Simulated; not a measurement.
# GaAs: H on a As site

What does H on a As site do to the electrons of GaAs (P6_3mc host)? The defect is relaxed in a supercell and its densities are compared with the perfect crystal's.

Computed with an electronic-structure code (DFT PBE, scalar-relativistic, plane waves, PAW, unless a step's input says otherwise).

## Step 1: Starting point

Symmetry: P6_3mc, No. 186, hexagonal system. Conventional cell: a = 3.994 Å, b = 3.994 Å, c = 6.586 Å, α = 90.00°, β = 90.00°, γ = 120.00°. Ga (site symmetry 3m) is surrounded by 4 As at 2.45 to 2.46 Å. As (site symmetry 3m) is surrounded by 4 Ga at 2.45 to 2.46 Å.

Structure file:

```
Ga As
1.0
     5.99039   -3.45855    6.58611
    -5.99039    3.45855    6.58611
    -5.99039  -10.37565   -6.58611
Ga As
24 24
Direct
  0.16666 0.83332 0.00000
  0.66666 0.33332 0.00000
  0.83332 0.99999 0.83333
  0.33332 0.49999 0.83333
  0.49999 0.16666 0.66667
  0.99999 0.66666 0.66667
  0.16666 0.33332 0.50000
  0.66666 0.83332 0.50000
  0.83333 0.49999 0.33333
  0.33332 0.99999 0.33333
  0.49999 0.66666 0.16667
  0.99999 0.16666 0.16667
  0.08332 0.41666 0.00000
  0.58332 0.91666 0.00000
  0.74999 0.58332 0.83333
  0.24999 0.08332 0.83333
  0.41666 0.74999 0.66667
  0.91666 0.24999 0.66667
  0.08332 0.91666 0.50000
  0.58332 0.41666 0.50000
  0.74999 0.08332 0.33333
  0.24999 0.58332 0.33333
  0.41666 0.24999 0.16667
  0.91666 0.74999 0.16667
  0.35368 0.02034 0.00000
  0.85367 0.52034 0.00000
  0.02034 0.18701 0.83333
  0.52034 0.68701 0.83333
  0.68701 0.35367 0.66667
  0.18701 0.85367 0.66667
  0.35367 0.52034 0.50000
  0.85367 0.02034 0.50000
  0.02034 0.68701 0.33333
  0.52034 0.18701 0.33333
  0.68701 0.85367 0.16667
  0.18701 0.35367 0.16667
  0.27034 0.60367 0.00000
  0.77034 0.10368 0.00000
  0.93701 0.77034 0.83333
  0.43701 0.27034 0.83333
  0.60367 0.93701 0.66667
  0.10368 0.43701 0.66667
  0.27034 0.10367 0.50000
  0.77034 0.60367 0.50000
  0.93701 0.27034 0.33333
  0.43701 0.77034 0.33333
  0.60367 0.43701 0.16667
  0.10367 0.93701 0.16667
```

The runs take a perfect supercell of 48 atoms; the defect goes to fractional position (0.354, 0.020, 0.000).

## Step 2: The perfect supercell

input.yaml

```yaml
crystal:
  lattice:
    - [5.990386, -3.458551, 6.586109]
    - [-5.990386, 3.458551, 6.586109]
    - [-5.990386, -10.375652, -6.586108]
  atoms:
    - { symbol: Ga, position: [0.166659, 0.833325, 0.0] }
    - { symbol: Ga, position: [0.666659, 0.333325, 0.0] }
    - { symbol: Ga, position: [0.833325, 0.999991, 0.833333] }
    - { symbol: Ga, position: [0.333325, 0.499991, 0.833333] }
    - { symbol: Ga, position: [0.499993, 0.166659, 0.666667] }
    - { symbol: Ga, position: [0.999993, 0.666659, 0.666667] }
    - { symbol: Ga, position: [0.166659, 0.333325, 0.5] }
    - { symbol: Ga, position: [0.666659, 0.833325, 0.5] }
    - { symbol: Ga, position: [0.833325, 0.499991, 0.333333] }
    - { symbol: Ga, position: [0.333325, 0.999991, 0.333333] }
    - { symbol: Ga, position: [0.499993, 0.666659, 0.166667] }
    - { symbol: Ga, position: [0.999993, 0.166659, 0.166667] }
    - { symbol: Ga, position: [0.083325, 0.416659, 0.0] }
    - { symbol: Ga, position: [0.583325, 0.916659, 0.0] }
    - { symbol: Ga, position: [0.749991, 0.583325, 0.833333] }
    - { symbol: Ga, position: [0.249991, 0.083325, 0.833333] }
    - { symbol: Ga, position: [0.416659, 0.749993, 0.666667] }
    - { symbol: Ga, position: [0.916659, 0.249993, 0.666667] }
    - { symbol: Ga, position: [0.083325, 0.916659, 0.5] }
    - { symbol: Ga, position: [0.583325, 0.416659, 0.5] }
    - { symbol: Ga, position: [0.749991, 0.083325, 0.333333] }
    - { symbol: Ga, position: [0.249991, 0.583325, 0.333333] }
    - { symbol: Ga, position: [0.416659, 0.249993, 0.166667] }
    - { symbol: Ga, position: [0.916659, 0.749993, 0.166667] }
    - { symbol: As, position: [0.353675, 0.020341, 0.0] }
    - { symbol: As, position: [0.853675, 0.520341, 0.0] }
    - { symbol: As, position: [0.020341, 0.187007, 0.833333] }
    - { symbol: As, position: [0.520341, 0.687007, 0.833333] }
    - { symbol: As, position: [0.687009, 0.353675, 0.666667] }
    - { symbol: As, position: [0.187009, 0.853675, 0.666667] }
    - { symbol: As, position: [0.353675, 0.520341, 0.5] }
    - { symbol: As, position: [0.853675, 0.020341, 0.5] }
    - { symbol: As, position: [0.020341, 0.687007, 0.333333] }
    - { symbol: As, position: [0.520341, 0.187007, 0.333333] }
    - { symbol: As, position: [0.687009, 0.853675, 0.166667] }
    - { symbol: As, position: [0.187009, 0.353675, 0.166667] }
    - { symbol: As, position: [0.270341, 0.603675, 0.0] }
    - { symbol: As, position: [0.770341, 0.103675, 0.0] }
    - { symbol: As, position: [0.937007, 0.770341, 0.833333] }
    - { symbol: As, position: [0.437007, 0.270341, 0.833333] }
    - { symbol: As, position: [0.603675, 0.937009, 0.666667] }
    - { symbol: As, position: [0.103675, 0.437009, 0.666667] }
    - { symbol: As, position: [0.270341, 0.103675, 0.5] }
    - { symbol: As, position: [0.770341, 0.603675, 0.5] }
    - { symbol: As, position: [0.937007, 0.270341, 0.333333] }
    - { symbol: As, position: [0.437007, 0.770341, 0.333333] }
    - { symbol: As, position: [0.603675, 0.437009, 0.166667] }
    - { symbol: As, position: [0.103675, 0.937009, 0.166667] }
basis:
  ecutwfc: 420
  fft_grid_basis: typed
kpoints:
  mp_grid: { grid: [2, 2, 2] }
hamiltonian:
  xc: pbe
  pseudopotentials: { kind: paw }
scf:
  occupations: { method: gaussian, width: 0.05 }
output:
  forces: true
  stress: false
  eigenvalues: true
  bader: false
  write_density: true
  volumetric_format: npy
```

Started as:

```bash
$ dft run input.yaml --threads 8 --pin off --max-ram 16384MiB --backend cpu --events-out ev --progress --plain --runs-dir out
```

Output, shortened:

```text
Warning: the atoms were moved onto the symmetric positions of the space group found under crystal.symmetry.tolerance 1.0e-5 (fractional; no operation is sought that the atoms, as they stand in a round, miss by more than twice it, and no atom is moved by as much as it), and the run uses [...]
Warning: RAYON_NUM_THREADS=8 ignored (pool sized by the plan → 8); use --threads N
[...]
Pseudopotentials: kind: paw
Pseudopotential: Ga, paw, valence charge 13, recommended cutoff 420 eV (normal), Ga.paw
Pseudopotential: As, paw, valence charge 15, recommended cutoff 420 eV (normal), As.paw
Functional definition: PBE
[...]
Crystal: 48 atoms, lattice volume = 1091.611 Å³
Basis set: ecut = 420 eV, 21217 PW (Γ), exchange–correlation on 128×128×192 points (8 copies of the dense FFT grid, shifted against one another)
[...]
SCF iter   1: F=—  HF=-207355.635222 eV  |F-HF|=—  |Δ(HF+E_count)|=         —  Δρ=1.54e-3  dr2=4.27e-2  ethr=1.77e-3  ⟨swp⟩=6.0  Hψ=7182  notcnv=0  defer=4
[...]
SCF iter   8: F=-207355.602306 eV  HF=-207355.602306 eV  |F-HF|=2.98e-8  |Δ(HF+E_count)|=   1.56e-7  Δρ=8.69e-7  dr2=9.82e-9  ethr=1.49e-11  ⟨swp⟩=8.4  Hψ=8059  notcnv=0
[...]
SCF converged after 8 iterations
Free energy (F): -207355.602306 eV
[...]
E sigma→0 (E₀):  -207355.602306 eV
Fermi energy:    8.424624 eV
[...]
--- Forces (eV/Å), atoms counted from 1 ---
  atom   1  Ga     0.00673537    -0.00388867     0.01438409
  atom   2  Ga     0.00673537    -0.00388867     0.01438409
  atom   3  Ga     0.00673537    -0.00388867     0.01438409
  atom   4  Ga     0.00673537    -0.00388867     0.01438409
  atom   5  Ga     0.00673537    -0.00388867     0.01438409
  atom   6  Ga     0.00673537    -0.00388867     0.01438409
  atom   7  Ga     0.00673537    -0.00388867     0.01438409
  atom   8  Ga     0.00673537    -0.00388867     0.01438409
[...]
--- Band table (eV; the first three rows and the last of 5) ---
[...]
```

Run time: 31 s. Hardware: 8 threads of Arm Neoverse V1, shared host; peak memory 8.9 GiB.

(Part 1 of 4 ends here.)
